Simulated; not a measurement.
**InSe: guest atoms put in**

The task, for InSe: put Ca on empty sites and find the uptake energy and the swelling.

Computed with an electronic-structure code (DFT PBE+D3(BJ), scalar-relativistic, plane waves, PAW, unless a step's input says otherwise).

3 further runs of the same task are left out: 3 set aside as unsound or not needed.

**1. The starting structure**

The structure is hexagonal, space group P6_3/mmc (No. 194). The conventional cell has a = 4.033 Å, b = 4.033 Å, c = 16.762 Å, α = 90.00°, β = 90.00°, γ = 120.00°. In (site symmetry 3m) has 3 Se at 2.66 Å and 1 In at 2.79 Å as nearest neighbours. Se (site symmetry 3m) has 3 In at 2.66 Å as nearest neighbours.

Coordinates:

```cif
data_structure
_symmetry_space_group_name_H-M 'P 1'
_symmetry_Int_Tables_number 1
_cell_length_a 4.0330
_cell_length_b 4.0330
_cell_length_c 16.7620
_cell_angle_alpha 90.000
_cell_angle_beta 90.000
_cell_angle_gamma 120.000
_cell_volume 236.11
loop_
_atom_site_label
_atom_site_type_symbol
_atom_site_fract_x
_atom_site_fract_y
_atom_site_fract_z
_atom_site_occupancy
In1 In 0.33333 0.66667 0.16668 1
In2 In 0.66667 0.33333 0.66668 1
In3 In 0.33333 0.66667 0.33332 1
In4 In 0.66667 0.33333 0.83332 1
Se1 Se 0.33333 0.66667 0.59004 1
Se2 Se 0.66667 0.33333 0.09004 1
Se3 Se 0.33333 0.66667 0.90996 1
Se4 Se 0.66667 0.33333 0.40996 1
```

This cell was relaxed beforehand with the same method: volume 29.51 Å³/atom, gap on the mesh 0.36 eV.

Reference energy of this cell: -44274.1523 eV (8 atoms, 12×12×2 mesh, zero smearing).

**2. Case: 1 Ca put on empty site 1 in a repeat of 2 host cells**

The empty site lies 2.77 Å from the nearest host atom; the cell of 2 host cells is widened for the start only if the site is tight.

The cell holds 8 In, 8 Se, 1 Ca: a = 8.066 Å, b = 4.033 Å, c = 17.030 Å, α = 90.00°, β = 90.00°, γ = 120.00°.

**3. Quick check of gap, pressure and forces**

input.yaml

```yaml
crystal:
  lattice:
    - [8.0660964809, -1.0e-10, 0.0]
    - [-2.0165241202, 3.4927222309, 0.0]
    - [0.0, 0.0, 17.0303179995]
  atoms:
    - { symbol: In, position: [0.1666666667, 0.6666666667, 0.1640553455] }
    - { symbol: In, position: [0.6666666667, 0.6666666667, 0.1640553455] }
    - { symbol: In, position: [0.3333333333, 0.3333333333, 0.6561771177] }
    - { symbol: In, position: [0.8333333333, 0.3333333333, 0.6561771177] }
    - { symbol: In, position: [0.1666666667, 0.6666666667, 0.3280664268] }
    - { symbol: In, position: [0.6666666667, 0.6666666667, 0.3280664268] }
    - { symbol: In, position: [0.3333333333, 0.3333333333, 0.8201881991] }
    - { symbol: In, position: [0.8333333333, 0.3333333333, 0.8201881991] }
    - { symbol: Se, position: [0.1666666667, 0.6666666667, 0.5807404356] }
    - { symbol: Se, position: [0.6666666667, 0.6666666667, 0.5807404356] }
    - { symbol: Se, position: [0.3333333333, 0.3333333333, 0.0886186633] }
    - { symbol: Se, position: [0.8333333333, 0.3333333333, 0.0886186633] }
    - { symbol: Se, position: [0.1666666667, 0.6666666667, 0.8956248813] }
    - { symbol: Se, position: [0.6666666667, 0.6666666667, 0.8956248813] }
    - { symbol: Se, position: [0.3333333333, 0.3333333333, 0.403503109] }
    - { symbol: Se, position: [0.8333333333, 0.3333333333, 0.403503109] }
    - { symbol: Ca, position: [0.0, 0.0, -0.0078782276] }
basis:
  ecutwfc: 420
kpoints:
  mp_grid: { grid: [6, 6, 1] }
hamiltonian:
  xc: pbe
  dispersion: d3bj
scf:
  occupations: { method: gaussian, width: 0.1 }
output:
  forces: true
  stress: true
  eigenvalues: true
```

Launch:

```sh
> dft run input.yaml --threads 2 --pin off --max-ram 5120MiB --backend cpu --events-out ev --progress --plain --runs-dir out
```

Standard output:

```text
Warning: RAYON_NUM_THREADS=2 ignored (pool sized by the plan → 2); use --threads N
Engine: dft, aarch64-unknown-linux-gnu
Pseudopotentials: kind: paw
Pseudopotential: In, paw, valence charge 13, recommended cutoff 420 eV (normal), In.paw
Pseudopotential: Se, paw, valence charge 16, recommended cutoff 420 eV (normal), Se.paw
Pseudopotential: Ca, paw, valence charge 10, recommended cutoff 420 eV (normal), Ca.paw
Functional definition: PBE
  parameter kappa = 0.804
  parameter beta = 0.06672455060314922
  exchange = pbe_x(kappa = kappa, mu = beta*pi^2/3)
  correlation = pbe_c(beta = beta)
Crystal: 17 atoms, lattice volume = 479.789 Å³
Basis set: ecut = 420 eV, 9431 PW (Γ), exchange–correlation on 108×54×240 points (8 copies of the dense FFT grid, shifted against one another)
Bands: 146, of which v1, the nominal top of the filled ones, is band 121 counted from 1 (120 counted from 0)
Symmetry: 4 space group operations
Space group: P2/m (ITA 10), of the structure as read, at distance tolerance 7.8e-5 Å
k-points: 16 of 36
Non-local potential: In, projectors of the file, l = 0: 2, l = 1: 2, l = 2: 2, l = 3: 2
Non-local potential: Se, projectors of the file, l = 0: 2, l = 1: 2, l = 2: 3, l = 3: 1
Non-local potential: Ca, projectors of the file, l = 0: 3, l = 1: 2, l = 2: 2
PAW form: soft (Blöchl's): semilocal exchange-correlation on the pseudo side does not see the compensation charge
PAW one-centre angular grid: In, 590 points (default); XC on 64 Gauss nodes
PAW one-centre angular grid: Se, 590 points (default); XC on 64 Gauss nodes
PAW one-centre angular grid: Ca, 110 points (default); XC on 64 Gauss nodes
Initial density: superposition of atomic densities (neutral atoms: chi_scale 0, normalization atom), corrected by the library's trained network
Initial wavefunctions: pseudopotential atomic-orbital guess
Functional: x = pbe(κ = 0.804, μ = 0.2195149727645171), c = pbe(β = 0.06672455060314922)
SCF iter   1: F=—  HF=-90365.937133 eV  |F-HF|=—  |Δ(HF+E_count)|=         —  Δρ=2.74e-3  dr2=1.59e-1  ethr=1.77e-3  ⟨swp⟩=9.2  Hψ=10831  notcnv=0  defer=8
preconditioner: auto → LDOS  [metal: Δε(μ)=0.040 eV  Ē_g=13.592 eV  σ=0.100 eV  W_gap=0.22  n_scr=126 (ndim 8)  ℏωp=21.0 eV  f_vac=0.070  D(μ)=5.98/eV (n_scr^D=22)  β→1.0]
SCF iter   2: F=—  HF=-90365.925274 eV  |F-HF|=—  |Δ(HF+E_count)|=   1.19e-2  Δρ=1.78e-3  dr2=6.22e-2  ethr=6.55e-5  ⟨swp⟩=2.0  Hψ=3286  notcnv=0  defer=252
SCF iter   3: F=—  HF=-90365.915472 eV  |F-HF|=—  |Δ(HF+E_count)|=   9.80e-3  Δρ=5.67e-4  dr2=6.65e-3  ethr=2.57e-5  ⟨swp⟩=2.0  Hψ=2730  notcnv=0  defer=252
SCF iter   4: F=—  HF=-90365.914571 eV  |F-HF|=—  |Δ(HF+E_count)|=   9.01e-4  Δρ=1.77e-4  dr2=4.92e-4  ethr=2.75e-6  ⟨swp⟩=2.0  Hψ=2641  notcnv=0  defer=252
SCF iter   5: F=—  HF=-90365.914488 eV  |F-HF|=—  |Δ(HF+E_count)|=   8.29e-5  Δρ=5.76e-5  dr2=5.39e-5  ethr=2.03e-7  ⟨swp⟩=2.0  Hψ=3863  notcnv=0  defer=252
SCF iter   6: F=—  HF=-90365.914744 eV  |F-HF|=—  |Δ(HF+E_count)|=   2.56e-4  Δρ=2.05e-5  dr2=4.32e-6  ethr=2.23e-8  ⟨swp⟩=2.4  Hψ=3651  notcnv=0  defer=71
SCF iter   7: F=—  HF=-90365.914744 eV  |F-HF|=—  |Δ(HF+E_count)|=   6.42e-7  Δρ=9.13e-6  dr2=1.02e-6  ethr=1.79e-9  ⟨swp⟩=2.0  Hψ=3272  notcnv=0  defer=61
SCF iter   8: F=—  HF=-90365.914744 eV  |F-HF|=—  |Δ(HF+E_count)|=   4.48e-8  Δρ=3.40e-6  dr2=1.04e-7  ethr=4.22e-10  ⟨swp⟩=2.0  Hψ=3253  notcnv=0  defer=61
SCF iter   9: F=-90365.914744 eV  HF=-90365.914744 eV  |F-HF|=2.91e-10  |Δ(HF+E_count)|=   5.55e-8  Δρ=1.14e-6  dr2=1.12e-8  ethr=4.13e-11  ⟨swp⟩=10.4  Hψ=9799  notcnv=0
SCF 1 converged in 9 iterations: F = -90365.914744 eV  dr2 = 1.12e-8
SCF converged after 9 iterations
Free energy (F): -90365.914744 eV
Harris-Foulkes:  -90365.914744 eV  (|F-HF|=2.91e-10)
Internal energy: -90365.884227 eV  (E = F + TS)
E sigma→0 (E₀):  -90365.899486 eV
Entropy (-TS):   -0.030517 eV (-1.795 meV/atom)
Fermi energy:    8.993660 eV
--- Per-component energies (eV) ---
  E_band       = -3694.527785
  E_kinetic    = 3178.751826
  E_local      = -32348.617162  (includes V_loc(G=0)·N_el)
  E_nonlocal   = -1766.680980
  E_hartree    = 14865.531183
  E_xc         = -2699.802163
  E_vxc        = -1758.944506  (∫ρ·V_xc dr)
  E_paw        = -49382.376284  (= ΣΔE_a)
  E_vpaw       = -730.095422  (= ΣTr[D̂ρ^β])
  E_aug_tail   = -0.004623  (compensation charges beyond the density's cutoff)
  E_ewald      = -22207.372094
  E_disp       = -5.313931  (pairwise vdW)
  E_smearing   = -0.030517  (= −TS)
  E_closure    = -0.000000  (closes the sum)
  Σ components = -90365.914744   (vs F -90365.914744, Δ=0.00e0)
--- Forces (eV/Å), atoms counted from 1 ---
  atom   1  In     0.21531912     0.12431455     0.71368263
  atom   2  In    -0.21044166    -0.12149855     0.69459220
  atom   3  In    -0.00754011    -0.00435329    -0.22942871
  atom   4  In     0.01195452     0.00690194    -0.11402469
  atom   5  In    -0.01195452    -0.00690194     0.11402469
  atom   6  In     0.00754011     0.00435329     0.22942871
  atom   7  In     0.21044166     0.12149855    -0.69459220
  atom   8  In    -0.21531912    -0.12431455    -0.71368263
  atom   9  Se    -0.04883270    -0.02819357    -0.07223346
  atom  10  Se     0.04158812     0.02401091    -0.01284014
  atom  11  Se     0.02792379     0.01612181    -0.47843102
  atom  12  Se    -0.06727862    -0.03884333    -0.48310235
  atom  13  Se     0.06727862     0.03884333     0.48310235
  atom  14  Se    -0.02792379    -0.01612181     0.47843102
  atom  15  Se    -0.04158812    -0.02401091     0.01284014
  atom  16  Se     0.04883270     0.02819357     0.07223346
  atom  17  Ca     0.00000000     0.00000000     0.00000000
  max |Σ_I F_I| component: 1.80e-16 eV/Å
--- Stress (GPa, compression-positive) ---
        3.148665      -0.148580      -0.039029
       -0.148580       3.320230      -0.022533
       -0.039029      -0.022533       2.685528
  P = ⅓ Tr σ = 3.0515 GPa (30.515 kbar)
--- Band table (eV; the first three rows and the last of 16) ---
  k-point 0: bands = ["-40.2085", "-40.2085", "-40.2076", "-40.2076", "-40.1729", "-40.1728", "-40.1693", "-40.1692", "-40.1549", "-40.1549", "-39.9684", "-39.9684", "-39.9677", "-39.9677", "-39.9270", "-39.9269", "-39.9236", "-39.9235", "-39.9083", "-39.9083", "-39.5256", "-39.5256", "-39.5254", "-39.5254", "-39.5042", "-39.5042", "-39.5040", "-39.5039", "-39.5020", "-39.5020", "-39.5020", "-39.5020", "-39.4960", "-39.4959", "-39.4821", "-39.4820", "-39.4806", "-39.4806", "-39.4735", "-39.4735", "-33.1599", "-14.2917", "-14.2338", "-14.2145", "-7.3154", "-7.3028", "-7.0618", "-7.0604", "-6.9962", "-6.9961", "-6.9408", "-6.9379", "-6.9378", "-6.9374", "-6.9311", "-6.9298", "-6.8983", "-6.8983", "-6.8471", "-6.8468", "-6.8419", "-6.8417", "-6.8330", "-6.8326", "-6.8026", "-6.8025", "-6.6121", "-6.6119", "-6.6113", "-6.6110", "-6.5554", "-6.5550", "-6.5513", "-6.5400", "-6.5364", "-6.5192", "-6.4946", "-6.4944", "-6.4909", "-6.4907", "-6.4769", "-6.4768", "-6.3714", "-6.3712", "-6.2155", "-5.9458", "-5.4633", "-5.1698", "-4.9455", "-4.9425", "-4.2995", "-4.1846", "1.0057", "1.2359", "1.3165", "1.6677", "1.9901", "2.1922", "3.1882", "3.8434", "4.1201", "4.1888", "4.5638", "4.7111", "4.9272", "5.1196", "5.5605", "5.6580", "5.6674", "5.6979", "5.8784", "5.8903", "5.9521", "5.9601", "6.2281", "6.5887", "6.5894", "6.8019", "6.8026", "7.4327", "7.8550", "8.6072", "8.7110", "8.9842", "9.1360", "9.5096", "9.5526", "9.8569", "10.0423", "10.8220", "10.8325", "10.9767", "11.4354", "11.5465", "11.6261", "11.7235", "11.7242", "11.7715", "11.9220", "12.0670", "12.2284", "12.5991", "12.8949", "12.9402", "13.0449", "13.0481"]
  k-point 1: bands = ["-40.2086", "-40.2085", "-40.2075", "-40.2075", "-40.1729", "-40.1728", "-40.1693", "-40.1692", "-40.1549", "-40.1549", "-39.9683", "-39.9683", "-39.9677", "-39.9677", "-39.9270", "-39.9269", "-39.9236", "-39.9236", "-39.9083", "-39.9083", "-39.5256", "-39.5256", "-39.5254", "-39.5254", "-39.5042", "-39.5042", "-39.5040", "-39.5038", "-39.5021", "-39.5020", "-39.5020", "-39.5020", "-39.4959", "-39.4959", "-39.4821", "-39.4820", "-39.4806", "-39.4806", "-39.4735", "-39.4734", "-33.1588", "-14.2850", "-14.2392", "-14.2310", "-7.3072", "-7.2982", "-7.1120", "-7.0995", "-7.0037", "-6.9982", "-6.9960", "-6.9955", "-6.9315", "-6.9281", "-6.9231", "-6.9214", "-6.9091", "-6.9079", "-6.8576", "-6.8563", "-6.8427", "-6.8421", "-6.8280", "-6.8273", "-6.8106", "-6.8098", "-6.7194", "-6.7082", "-6.5955", "-6.5953", "-6.5647", "-6.5641", "-6.5307", "-6.5300", "-6.5228", "-6.5205", "-6.4924", "-6.4923", "-6.4870", "-6.4869", "-6.4429", "-6.4424", "-6.3740", "-6.3738", "-5.9312", "-5.7084", "-5.1973", "-4.9621", "-4.9318", "-4.9180", "-4.3081", "-4.1843", "1.2183", "1.3596", "1.4972", "1.7019", "2.2003", "2.3820", "3.3195", "3.5095", "3.7677", "3.8823", "4.1467", "4.3769", "4.6297", "4.7450", "4.8874", "5.0079", "5.2068", "5.3087", "5.3213", "5.6059", "5.6438", "5.8903", "5.9679", "6.2785", "6.2880", "6.4178", "6.5412", "7.2128", "8.9424", "9.2009", "9.3405", "9.4660", "9.5646", "9.9201", "10.1119", "10.2870", "10.4495", "10.8352", "10.9230", "11.1712", "11.2083", "11.3830", "11.4444", "11.5837", "11.7214", "11.9499", "12.0307", "12.1325", "12.2411", "12.3697", "12.5424", "12.9800", "13.1619", "13.2344"]
  k-point 2: bands = ["-40.2086", "-40.2086", "-40.2074", "-40.2074", "-40.1729", "-40.1729", "-40.1693", "-40.1692", "-40.1548", "-40.1548", "-39.9682", "-39.9682", "-39.9677", "-39.9677", "-39.9270", "-39.9269", "-39.9236", "-39.9236", "-39.9083", "-39.9083", "-39.5255", "-39.5255", "-39.5254", "-39.5254", "-39.5042", "-39.5042", "-39.5040", "-39.5038", "-39.5021", "-39.5021", "-39.5019", "-39.5019", "-39.4959", "-39.4959", "-39.4821", "-39.4819", "-39.4807", "-39.4806", "-39.4734", "-39.4734", "-33.1567", "-14.2880", "-14.2721", "-14.2249", "-7.3207", "-7.3157", "-7.2298", "-7.2187", "-7.0029", "-7.0019", "-6.9962", "-6.9959", "-6.9308", "-6.9263", "-6.9165", "-6.9153", "-6.9040", "-6.9035", "-6.9010", "-6.8961", "-6.8395", "-6.8386", "-6.8208", "-6.8192", "-6.8187", "-6.8147", "-6.8040", "-6.8038", "-6.5703", "-6.5699", "-6.5626", "-6.5621", "-6.5364", "-6.5354", "-6.5287", "-6.5283", "-6.4902", "-6.4901", "-6.4840", "-6.4839", "-6.3911", "-6.3910", "-6.3736", "-6.3734", "-5.3665", "-5.2828", "-4.9096", "-4.8899", "-4.6361", "-4.4376", "-4.3077", "-4.1841", "1.2157", "1.3266", "1.4562", "1.5889", "2.1984", "2.3792", "2.5018", "2.7291", "3.4734", "3.8113", "3.9239", "4.1813", "4.2940", "4.5335", "4.6103", "4.7532", "4.8566", "4.9919", "5.1351", "5.2176", "5.4946", "5.5826", "5.7772", "5.9674", "6.0781", "6.2540", "6.4122", "6.5052", "8.8488", "9.0882", "9.3053", "9.3627", "9.4199", "9.5625", "9.6845", "9.9386", "10.3877", "10.6643", "10.8621", "11.1298", "11.2781", "11.3874", "11.5926", "11.6987", "11.8380", "11.8651", "11.9811", "12.1182", "12.1872", "12.3918", "12.4361", "13.1043", "13.3012", "13.6209"]
  k-point 15: bands = ["-40.2086", "-40.2086", "-40.2073", "-40.2073", "-40.1730", "-40.1729", "-40.1693", "-40.1691", "-40.1548", "-40.1548", "-39.9682", "-39.9682", "-39.9678", "-39.9677", "-39.9270", "-39.9269", "-39.9236", "-39.9236", "-39.9083", "-39.9082", "-39.5254", "-39.5254", "-39.5254", "-39.5254", "-39.5043", "-39.5042", "-39.5040", "-39.5038", "-39.5021", "-39.5021", "-39.5019", "-39.5018", "-39.4959", "-39.4959", "-39.4821", "-39.4819", "-39.4807", "-39.4806", "-39.4734", "-39.4734", "-33.1556", "-14.3120", "-14.2661", "-14.2212", "-7.3396", "-7.3272", "-7.2570", "-7.2415", "-6.9972", "-6.9970", "-6.9955", "-6.9949", "-6.9309", "-6.9259", "-6.9255", "-6.9246", "-6.9191", "-6.9147", "-6.9102", "-6.9077", "-6.8410", "-6.8392", "-6.8333", "-6.8323", "-6.8220", "-6.8201", "-6.8006", "-6.7998", "-6.5728", "-6.5724", "-6.5648", "-6.5642", "-6.5325", "-6.5316", "-6.5157", "-6.5154", "-6.5029", "-6.5029", "-6.4874", "-6.4872", "-6.3779", "-6.3778", "-6.3719", "-6.3716", "-5.1321", "-5.1106", "-4.8812", "-4.7470", "-4.3185", "-4.3031", "-4.1918", "-4.1766", "1.2817", "1.2852", "1.3557", "1.5370", "2.2837", "2.2994", "2.4011", "2.5030", "3.5516", "3.6400", "3.7877", "3.9951", "4.0137", "4.1101", "4.5606", "4.5669", "4.5780", "4.8538", "4.8994", "4.9374", "4.9416", "4.9593", "5.5264", "5.6905", "6.0317", "6.0364", "6.2269", "6.4587", "9.4514", "9.4532", "9.4720", "9.5330", "9.5666", "9.7002", "9.9377", "10.1993", "10.3390", "10.4903", "11.0006", "11.0165", "11.2738", "11.3672", "11.7780", "11.8854", "12.0390", "12.1757", "12.2120", "12.3946", "12.4188", "12.5399", "12.7731", "12.8786", "12.9312", "13.5944"]
```

It took 40 s on 2 threads of Arm Neoverse V1, shared host; peak memory 1.6 GiB.

From the probe: pressure 3.1 GPa, largest force 0.76 eV/Å, gap on this mesh none (metal). With stress or forces this large, a rough relaxation on a coarse mesh goes ahead of the careful one.

[end of part 1 of 2]
